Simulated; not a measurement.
# InPt (R-3m): further runs

The runs below take InPt through single point, with RPBE, PBE.

Program: an electronic-structure code. These are calculated values, not measurements. Logs are shortened: lines on timing, memory, paths and dates and some standing lists are left out, and cuts for length are marked.

## 1. The structure

It takes space group R-3m (No. 166, trigonal). The conventional cell has a = 3.165 Å, b = 3.165 Å, c = 12.986 Å, α = 90.00°, β = 90.00°, γ = 120.00°. Pt (site symmetry -3m) has 6 In at 2.83 Å and 6 Pt at 3.16 Å as nearest neighbours. Around In (site symmetry -3m) lie 6 Pt at 2.83 Å and 6 In at 3.16 Å.

The cell comes from a database or a generator and needn't be the stable form of this composition.

## 2. Single point, RPBE

input.yaml reads:

```yaml
crystal:
  lattice:
    - [1.5824430615, 0.9136239275, 4.3286344515]
    - [-1.5824430615, 0.9136239275, 4.3286344515]
    - [0.0, -1.8272478551, 4.3286344515]
  atoms:
    - { symbol: Pt, position: [0.0, 0.0, 0.0] }
    - { symbol: In, position: [0.5, 0.5, 0.5] }
kpoints:
  mp_grid: { grid: [10, 10, 10] }
scf:
  occupations: { method: gaussian, width: 0.1 }
hamiltonian:
  xc: rpbe
  pseudopotentials: { kind: all_electron, lapw: { basis_error: 0.001 } }
output:
  forces: true
  stress: true
  eigenvalues: true
```

Potentials or basis: all-electron LAPW, scalar-relativistic.

On the command line:

```bash
> dft run input.yaml --threads 1 --pin off --max-ram 3072MiB --backend cpu --events-out ev --progress --plain --runs-dir out
```

The log of the run:

```text
Warning: RAYON_NUM_THREADS=1 ignored (pool sized by the plan → 1); use --threads N
LAPW: plane waves up to 8.172 Å⁻¹, error target 1.0e-3 eV per atom; small_component_spin mean_spin; In in spheres of 1.409 Å, 21 of its electrons in bands, Dirac shells []; Pt in spheres of 1.423 Å, 42 of its electrons in bands, Dirac shells [] (how accurate: hamiltonian.pseudopotentials.lapw.basis_error, Limitations)
Engine: dft, aarch64-unknown-linux-gnu
Pseudopotentials: kind: all_electron
Pseudopotential: Pt, LAPW, valence charge 42, lapw/all_electron/scalar/gaussian/Pt, Koelling and Harmon's equation, gaussian nucleus
Pseudopotential: In, LAPW, valence charge 21, lapw/all_electron/scalar/gaussian/In, Koelling and Harmon's equation, gaussian nucleus
Functional definition: RPBE
  parameter kappa = 0.804
  parameter beta = 0.06672455060314922
  exchange = rpbe_x(kappa = kappa, mu = beta*pi^2/3)
  correlation = pbe_c(beta = beta)
Crystal: 2 atoms, lattice volume = 37.549 Å³
Basis set: ecut = 254.42191592014424 eV, 341 PW (Γ), FFT grids on a1−a3, a2−a3, a3, exchange–correlation at level 2
Bands: 38, of which v1, the nominal top of the filled ones, is band 32 counted from 1 (31 counted from 0)
Symmetry: 12 space group operations
Space group: R-3m (ITA 166), of the structure as read, at distance tolerance 3.3e-5 Å
k-points: 116 of 1000
Non-local potential: Pt, projectors of the file, none
Non-local potential: In, projectors of the file, none
Initial density: superposition of atomic densities (chi_scale 0.1, normalization cell, long waves kept (reshape's long-wave potential 0.00 eV rms))
Initial wavefunctions: plane waves of lowest kinetic energy (no species holds an atomic orbital)
Functional: x = rpbe, c = pbe(β = 0.06672455060314922)
iter 1 solved again at ethr=1.94e-4 eV; its pass at ethr=1.00e-1 eV (dr2=1.22e-1 eV) is discarded
SCF iter   1: F=—  HF=-661026.213399 eV  |F-HF|=—  |Δ(HF+E_count)|=         —  Δρ=2.25e-2  dr2=1.23e-1  ethr=1.94e-4  ⟨swp⟩=2.9  Hψ=28607  notcnv=0
preconditioner: auto → Kerker (q_TF=auto, 2.974 Å⁻¹)  [metal: Δε(μ)=0.048 eV  Ē_g=15.661 eV  σ=0.100 eV  W_gap=0.26  n_scr=16 (ndim 8)  ℏωp=29.1 eV  f_vac=0.000  D(μ)=0.76/eV (n_scr^D=2)]
SCF iter   2: F=—  HF=-661026.065855 eV  |F-HF|=—  |Δ(HF+E_count)|=   1.48e-1  Δρ=1.52e-2  dr2=2.39e-1  ethr=1.94e-4  ⟨swp⟩=2.0  Hψ=13410  notcnv=0
SCF iter   3: F=—  HF=-661025.978245 eV  |F-HF|=—  |Δ(HF+E_count)|=   8.76e-2  Δρ=1.02e-2  dr2=5.90e-2  ethr=1.94e-4  ⟨swp⟩=2.0  Hψ=12559  notcnv=0
SCF iter   4: F=—  HF=-661025.969894 eV  |F-HF|=—  |Δ(HF+E_count)|=         —  Δρ=5.40e-3  dr2=2.64e-2  ethr=9.36e-5  ⟨swp⟩=2.0  Hψ=12649  notcnv=0
the basis was enlarged: its passes take 348.6 KiB over the memory plan, 1 of 1 planned eigensolver slots
SCF iter   5: F=—  HF=-661025.965637 eV  |F-HF|=—  |Δ(HF+E_count)|=   4.26e-3  Δρ=2.21e-3  dr2=4.19e-3  ethr=4.18e-5  ⟨swp⟩=2.0  Hψ=12383  notcnv=0
iter 6 solved again at ethr=4.35e-7 eV; its pass at ethr=6.65e-6 eV (dr2=2.74e-4 eV) is discarded
SCF iter   6: F=—  HF=-661025.965803 eV  |F-HF|=—  |Δ(HF+E_count)|=   1.67e-4  Δρ=5.23e-4  dr2=2.74e-4  ethr=4.35e-7  ⟨swp⟩=2.0  Hψ=21734  notcnv=0
SCF iter   7: F=—  HF=-661025.965397 eV  |F-HF|=—  |Δ(HF+E_count)|=   4.06e-4  Δρ=4.22e-4  dr2=1.01e-4  ethr=4.34e-7  ⟨swp⟩=2.0  Hψ=12720  notcnv=0
SCF iter   8: F=—  HF=-661025.965399 eV  |F-HF|=—  |Δ(HF+E_count)|=   1.11e-6  Δρ=1.52e-4  dr2=1.59e-5  ethr=1.60e-7  ⟨swp⟩=2.0  Hψ=12720  notcnv=0
SCF iter   9: F=—  HF=-661025.965397 eV  |F-HF|=—  |Δ(HF+E_count)|=   1.14e-6  Δρ=4.05e-5  dr2=7.44e-7  ethr=2.52e-8  ⟨swp⟩=2.0  Hψ=12720  notcnv=0
SCF iter  10: F=-661025.965397 eV  HF=-661025.965397 eV  |F-HF|=1.25e-8  |Δ(HF+E_count)|=   7.80e-9  Δρ=1.33e-5  dr2=4.65e-8  ethr=1.18e-9  ⟨swp⟩=2.0  Hψ=12721  notcnv=0
SCF 1 converged in 10 iterations: F = -661025.965397 eV  dr2 = 4.65e-8
SCF converged after 10 iterations
Free energy (F): -661025.965397 eV
Harris-Foulkes:  -661025.965397 eV  (|F-HF|=1.25e-8)
Internal energy: -661025.960539 eV  (E = F + TS)
E sigma→0 (E₀):  -661025.962968 eV
Entropy (-TS):   -0.004859 eV (-2.429 meV/atom)
Fermi energy:    21.283717 eV
--- Per-component energies (eV) ---
  E_band       = -3999.592837
  E_kinetic    = 736910.930812
  E_xc         = -14071.133517
  E_electrostatic = -1383865.757834  (all electrons and nuclei)
  E_smearing   = -0.004859  (= −TS)
  E_closure    = 0.000000  (closes the sum)
  E_atoms      = -661017.846521  (free atoms, spherical and without spin; not in F)
  Σ components = -661025.965397   (vs F -661025.965397, Δ=0.00e0)
  Basis errors (estimates in eV, not in F): energy 3.0e-4 per atom: plane waves 2.7e-4 (1.4e-4 summed), levels above the bands 0.0e0, relativity 1.5e-7, radial functions 3.5e-5, core shells 1.1e-7; eigenvalues (radial functions only) 3.0e-6; not estimated: angular momenta, meshes, grids; target (lapw.basis_error) 1.0e-3; muffin-tin radii In 1.409 Å, Pt 1.423 Å
--- Forces (eV/Å), atoms counted from 1 ---
  atom   1  Pt    -0.00000000     0.00000000    -0.00000000
  atom   2  In     0.00000000     0.00000000     0.00000000
  max |Σ_I F_I| component: 7.89e-31 eV/Å
--- Stress (GPa, compression-positive) ---
        2.294326       0.000000       0.000000
        0.000000       2.294326      -0.000000
        0.000000      -0.000000       3.728370
  P = ⅓ Tr σ = 2.7723 GPa (27.723 kbar)
--- Band table (eV; the first three rows and the last of 116) ---
  k-point 0: bands = ["-281.7115", "-281.6678", "-281.6678", "-281.5802", "-281.5802", "-94.2696", "-76.8125", "-52.7703", "-52.7703", "-52.6964", "-45.3989", "-45.3778", "-45.3778", "-45.3247", "-45.3247", "-45.2613", "-45.2602", "-31.2012", "-30.9951", "-30.9951", "6.4283", "6.4685", "6.4685", "6.7670", "6.7670", "10.8652", "16.7071", "18.4406", "18.4406", "19.2632", "19.2632", "20.0308", "24.3122", "31.7274", "31.7274", "32.5255", "33.9594", "36.4649"]
  k-point 1: bands = ["-281.7115", "-281.6678", "-281.6678", "-281.5802", "-281.5802", "-94.2696", "-76.8122", "-52.7715", "-52.7707", "-52.6962", "-45.3988", "-45.3778", "-45.3778", "-45.3247", "-45.3247", "-45.2614", "-45.2601", "-31.2004", "-31.0027", "-30.9971", "6.4400", "6.4778", "6.5099", "6.7417", "6.7640", "11.1028", "16.8465", "18.2804", "18.5865", "18.6138", "19.1844", "20.8640", "24.4294", "30.1316", "31.4268", "32.3997", "33.8818", "35.2864"]
  k-point 2: bands = ["-281.7115", "-281.6678", "-281.6678", "-281.5802", "-281.5802", "-94.2694", "-76.8115", "-52.7747", "-52.7715", "-52.6959", "-45.3988", "-45.3779", "-45.3778", "-45.3247", "-45.3247", "-45.2615", "-45.2601", "-31.1983", "-31.0223", "-31.0022", "6.3962", "6.5737", "6.6194", "6.6764", "6.7572", "11.8092", "17.0870", "17.8305", "18.1706", "18.9485", "19.0241", "21.8267", "24.9848", "27.3099", "30.7792", "32.0247", "32.4394", "34.7692"]
  k-point 115: bands = ["-281.7115", "-281.6678", "-281.6678", "-281.5802", "-281.5802", "-94.2696", "-76.8125", "-52.7703", "-52.7703", "-52.6963", "-45.3989", "-45.3778", "-45.3778", "-45.3247", "-45.3247", "-45.2613", "-45.2602", "-31.2024", "-30.9952", "-30.9952", "6.4655", "6.4846", "6.4846", "6.7994", "6.7994", "12.8051", "13.9766", "17.7058", "18.2756", "18.2756", "19.0978", "19.0978", "32.1814", "32.8827", "33.5678", "33.5678", "33.9804", "34.5036"]
```

It took 45 s on 1 thread of Arm Neoverse V1, shared host; peak memory 0.57 GiB.

Results:

| Item | Value |
| --- | --- |
| Free energy | -661025.9654 eV |
| Pressure | 2.8 GPa |
| Band gap on the k mesh | none (metal or under the smearing width) |

Levels at points of the mesh, in eV from the Fermi level:
| k point | band 30 | band 31 | band 32 | band 33 | band 34 | band 35 |
| --- | --- | --- | --- | --- | --- | --- |
| (0.00, 0.00, 0.00) | -2.02 | -2.02 | -1.25 | 3.03 | 10.44 | 10.44 |
| (0.00, 0.00, -0.50) | -2.84 | -0.98 | 0.39 | 3.34 | 4.68 | 8.35 |
| (0.00, -0.50, -0.50) | -2.28 | -0.96 | -0.47 | 0.85 | 3.51 | 5.22 |
| (-0.50, -0.50, -0.50) | -3.01 | -2.19 | -2.19 | 10.90 | 11.60 | 12.28 |

The run has no spin-orbit coupling, so splittings on Pt are missing.

## 3. Single point, PBE

input.yaml: that of step 2 with these lines changed.

```diff
@@ -11,5 +11,5 @@
 scf:
-  occupations: { method: gaussian, width: 0.1 }
+  occupations: { method: gaussian, width: 0.02 }
 hamiltonian:
-  xc: rpbe
+  xc: pbe
   pseudopotentials: { kind: all_electron, lapw: { basis_error: 0.001 } }
```

Potentials or basis: all-electron LAPW, scalar-relativistic.

On the command line:

```bash
> dft run input.yaml --threads 1 --pin off --max-ram 3072MiB --backend cpu --events-out ev --progress --plain --runs-dir out
```

The log of the run:

```text
Warning: RAYON_NUM_THREADS=1 ignored (pool sized by the plan → 1); use --threads N
LAPW: plane waves up to 8.171 Å⁻¹, error target 1.0e-3 eV per atom; small_component_spin mean_spin; In in spheres of 1.410 Å, 21 of its electrons in bands, Dirac shells []; Pt in spheres of 1.423 Å, 42 of its electrons in bands, Dirac shells [] (how accurate: hamiltonian.pseudopotentials.lapw.basis_error, Limitations)
[... 4 set-up lines as earlier in the session ...]
Functional definition: PBE
[... 2 set-up lines as earlier in the session ...]
  exchange = pbe_x(kappa = kappa, mu = beta*pi^2/3)
[... 1 set-up line as earlier in the session ...]
Crystal: 2 atoms, lattice volume = 37.549 Å³
Basis set: ecut = 254.3584555690517 eV, 341 PW (Γ), FFT grids on a1−a3, a2−a3, a3, exchange–correlation at level 2
Bands: 38, of which v1, the nominal top of the filled ones, is band 32 counted from 1 (31 counted from 0)
[... 2 set-up lines as earlier in the session ...]
k-points: 116 of 1000
[... 4 set-up lines as earlier in the session ...]
Functional: x = pbe(κ = 0.804, μ = 0.2195149727645171), c = pbe(β = 0.06672455060314922)
iter 1 solved again at ethr=1.94e-4 eV; its pass at ethr=1.00e-1 eV (dr2=1.22e-1 eV) is discarded
SCF iter   1: F=—  HF=-661004.062746 eV  |F-HF|=—  |Δ(HF+E_count)|=         —  Δρ=2.25e-2  dr2=1.23e-1  ethr=1.94e-4  ⟨swp⟩=2.8  Hψ=28606  notcnv=0
preconditioner: auto → none  [insulator: Δε(μ)=0.057 eV  Ē_g=15.621 eV  σ=0.020 eV  W_gap=0.51  n_scr=16 (ndim 8)  ℏωp=29.1 eV  f_vac=0.000  D(μ)=0.65/eV (n_scr^D=2)  ε∞_Penn≈4.5]
SCF iter   2: F=—  HF=-661003.943807 eV  |F-HF|=—  |Δ(HF+E_count)|=   1.19e-1  Δρ=1.67e-2  dr2=3.27e-1  ethr=1.94e-4  ⟨swp⟩=3.0  Hψ=13815  notcnv=0
SCF iter   3: F=—  HF=-661003.807754 eV  |F-HF|=—  |Δ(HF+E_count)|=   1.36e-1  Δρ=7.79e-3  dr2=2.30e-2  ethr=1.94e-4  ⟨swp⟩=3.0  Hψ=13804  notcnv=0
iter 4 solved again at ethr=3.53e-6 eV; its pass at ethr=3.66e-5 eV (dr2=2.22e-3 eV) is discarded
SCF iter   4: F=—  HF=-661003.791995 eV  |F-HF|=—  |Δ(HF+E_count)|=   1.58e-2  Δρ=2.93e-3  dr2=2.22e-3  ethr=3.53e-6  ⟨swp⟩=2.0  Hψ=22411  notcnv=0
SCF iter   5: F=—  HF=-661003.791522 eV  |F-HF|=—  |Δ(HF+E_count)|=         —  Δρ=5.81e-4  dr2=8.30e-5  ethr=3.52e-6  ⟨swp⟩=2.0  Hψ=12714  notcnv=0
the basis was enlarged: its passes take 219.1 KiB over the memory plan, 1 of 1 planned eigensolver slots
SCF iter   6: F=—  HF=-661003.791559 eV  |F-HF|=—  |Δ(HF+E_count)|=   3.70e-5  Δρ=1.15e-4  dr2=2.96e-6  ethr=1.32e-7  ⟨swp⟩=2.0  Hψ=12712  notcnv=0
SCF iter   7: F=—  HF=-661003.791562 eV  |F-HF|=—  |Δ(HF+E_count)|=   3.11e-6  Δρ=1.36e-5  dr2=7.03e-8  ethr=4.70e-9  ⟨swp⟩=2.0  Hψ=12717  notcnv=0
SCF iter   8: F=-661003.791563 eV  HF=-661003.791563 eV  |F-HF|=1.51e-9  |Δ(HF+E_count)|=   3.67e-8  Δρ=2.48e-6  dr2=1.31e-9  ethr=1.12e-10  ⟨swp⟩=2.4  Hψ=12787  notcnv=0
SCF 1 converged in 8 iterations: F = -661003.791563 eV  dr2 = 1.31e-9
SCF converged after 8 iterations
Free energy (F): -661003.791563 eV
Harris-Foulkes:  -661003.791563 eV  (|F-HF|=1.51e-9)
Internal energy: -661003.791368 eV  (E = F + TS)
E sigma→0 (E₀):  -661003.791465 eV
Entropy (-TS):   -0.000195 eV (-0.097 meV/atom)
Fermi energy:    21.160469 eV
--- Per-component energies (eV) ---
  E_band       = -4006.044461
  E_kinetic    = 736873.402840
  E_xc         = -14048.408361
  E_electrostatic = -1383828.785846  (all electrons and nuclei)
  E_smearing   = -0.000195  (= −TS)
  E_closure    = 0.000000  (closes the sum)
  E_atoms      = -660994.643993  (free atoms, spherical and without spin; not in F)
  Σ components = -661003.791563   (vs F -661003.791563, Δ=0.00e0)
  Basis errors (estimates in eV, not in F): energy 3.1e-4 per atom: plane waves 2.7e-4 (1.4e-4 summed), levels above the bands 0.0e0, relativity 7.2e-8, radial functions 4.6e-5, core shells 1.1e-7; eigenvalues (radial functions only) 3.0e-6; not estimated: angular momenta, meshes, grids; target (lapw.basis_error) 1.0e-3; muffin-tin radii In 1.410 Å, Pt 1.423 Å
--- Forces (eV/Å), atoms counted from 1 ---
  atom   1  Pt    -0.00000000    -0.00000000     0.00000000
  atom   2  In     0.00000000     0.00000000     0.00000000
  max |Σ_I F_I| component: 5.26e-31 eV/Å
--- Stress (GPa, compression-positive) ---
       -0.810321       0.000000       0.000000
        0.000000      -0.810321      -0.000000
       -0.000000      -0.000000       0.312744
  P = ⅓ Tr σ = -0.4360 GPa (-4.360 kbar)
--- Band table (eV; the first three rows and the last of 116) ---
  k-point 0: bands = ["-281.8123", "-281.7704", "-281.7704", "-281.6862", "-281.6862", "-94.2967", "-76.9547", "-52.8041", "-52.8041", "-52.7308", "-45.5424", "-45.5219", "-45.5219", "-45.4708", "-45.4708", "-45.4102", "-45.4089", "-31.3141", "-31.1134", "-31.1134", "6.3652", "6.4091", "6.4091", "6.7071", "6.7071", "10.7295", "16.5870", "18.3228", "18.3228", "19.1591", "19.1591", "19.9076", "24.1781", "31.5533", "31.5533", "32.4381", "33.8549", "36.3361"]
  k-point 1: bands = ["-281.8123", "-281.7704", "-281.7704", "-281.6862", "-281.6862", "-94.2967", "-76.9545", "-52.8053", "-52.8045", "-52.7307", "-45.5423", "-45.5220", "-45.5219", "-45.4708", "-45.4708", "-45.4103", "-45.4089", "-31.3133", "-31.1210", "-31.1154", "6.3788", "6.4167", "6.4509", "6.6816", "6.7042", "10.9671", "16.7266", "18.1617", "18.4690", "18.5043", "19.0798", "20.7470", "24.2936", "29.9777", "31.2585", "32.3107", "33.7728", "35.1629"]
  k-point 2: bands = ["-281.8123", "-281.7704", "-281.7704", "-281.6862", "-281.6862", "-94.2965", "-76.9538", "-52.8085", "-52.8053", "-52.7304", "-45.5423", "-45.5220", "-45.5220", "-45.4708", "-45.4707", "-45.4104", "-45.4088", "-31.3112", "-31.1407", "-31.1205", "6.3357", "6.5123", "6.5611", "6.6157", "6.6975", "11.6741", "16.9669", "17.7173", "18.0555", "18.8364", "18.9134", "21.7065", "24.8470", "27.1735", "30.6200", "31.9294", "32.3249", "34.6562"]
  k-point 115: bands = ["-281.8123", "-281.7704", "-281.7704", "-281.6862", "-281.6862", "-94.2967", "-76.9547", "-52.8041", "-52.8041", "-52.7307", "-45.5424", "-45.5219", "-45.5219", "-45.4708", "-45.4708", "-45.4102", "-45.4089", "-31.3153", "-31.1136", "-31.1136", "6.4030", "6.4255", "6.4255", "6.7400", "6.7400", "12.6677", "13.8411", "17.5988", "18.1559", "18.1559", "18.9914", "18.9914", "32.0821", "32.7630", "33.3851", "33.3851", "33.8623", "34.4000"]
```

Run time: 41 s. Hardware: 1 thread of Arm Neoverse V1, shared host; peak memory 0.57 GiB.

Results:

| Quantity | Value |
| --- | --- |
| Free energy | -661003.7916 eV |
| Pressure | -0.4 GPa |
| Band gap on the k mesh | none (metal or under the smearing width) |

The run has no spin-orbit coupling, so splittings on Pt are missing.
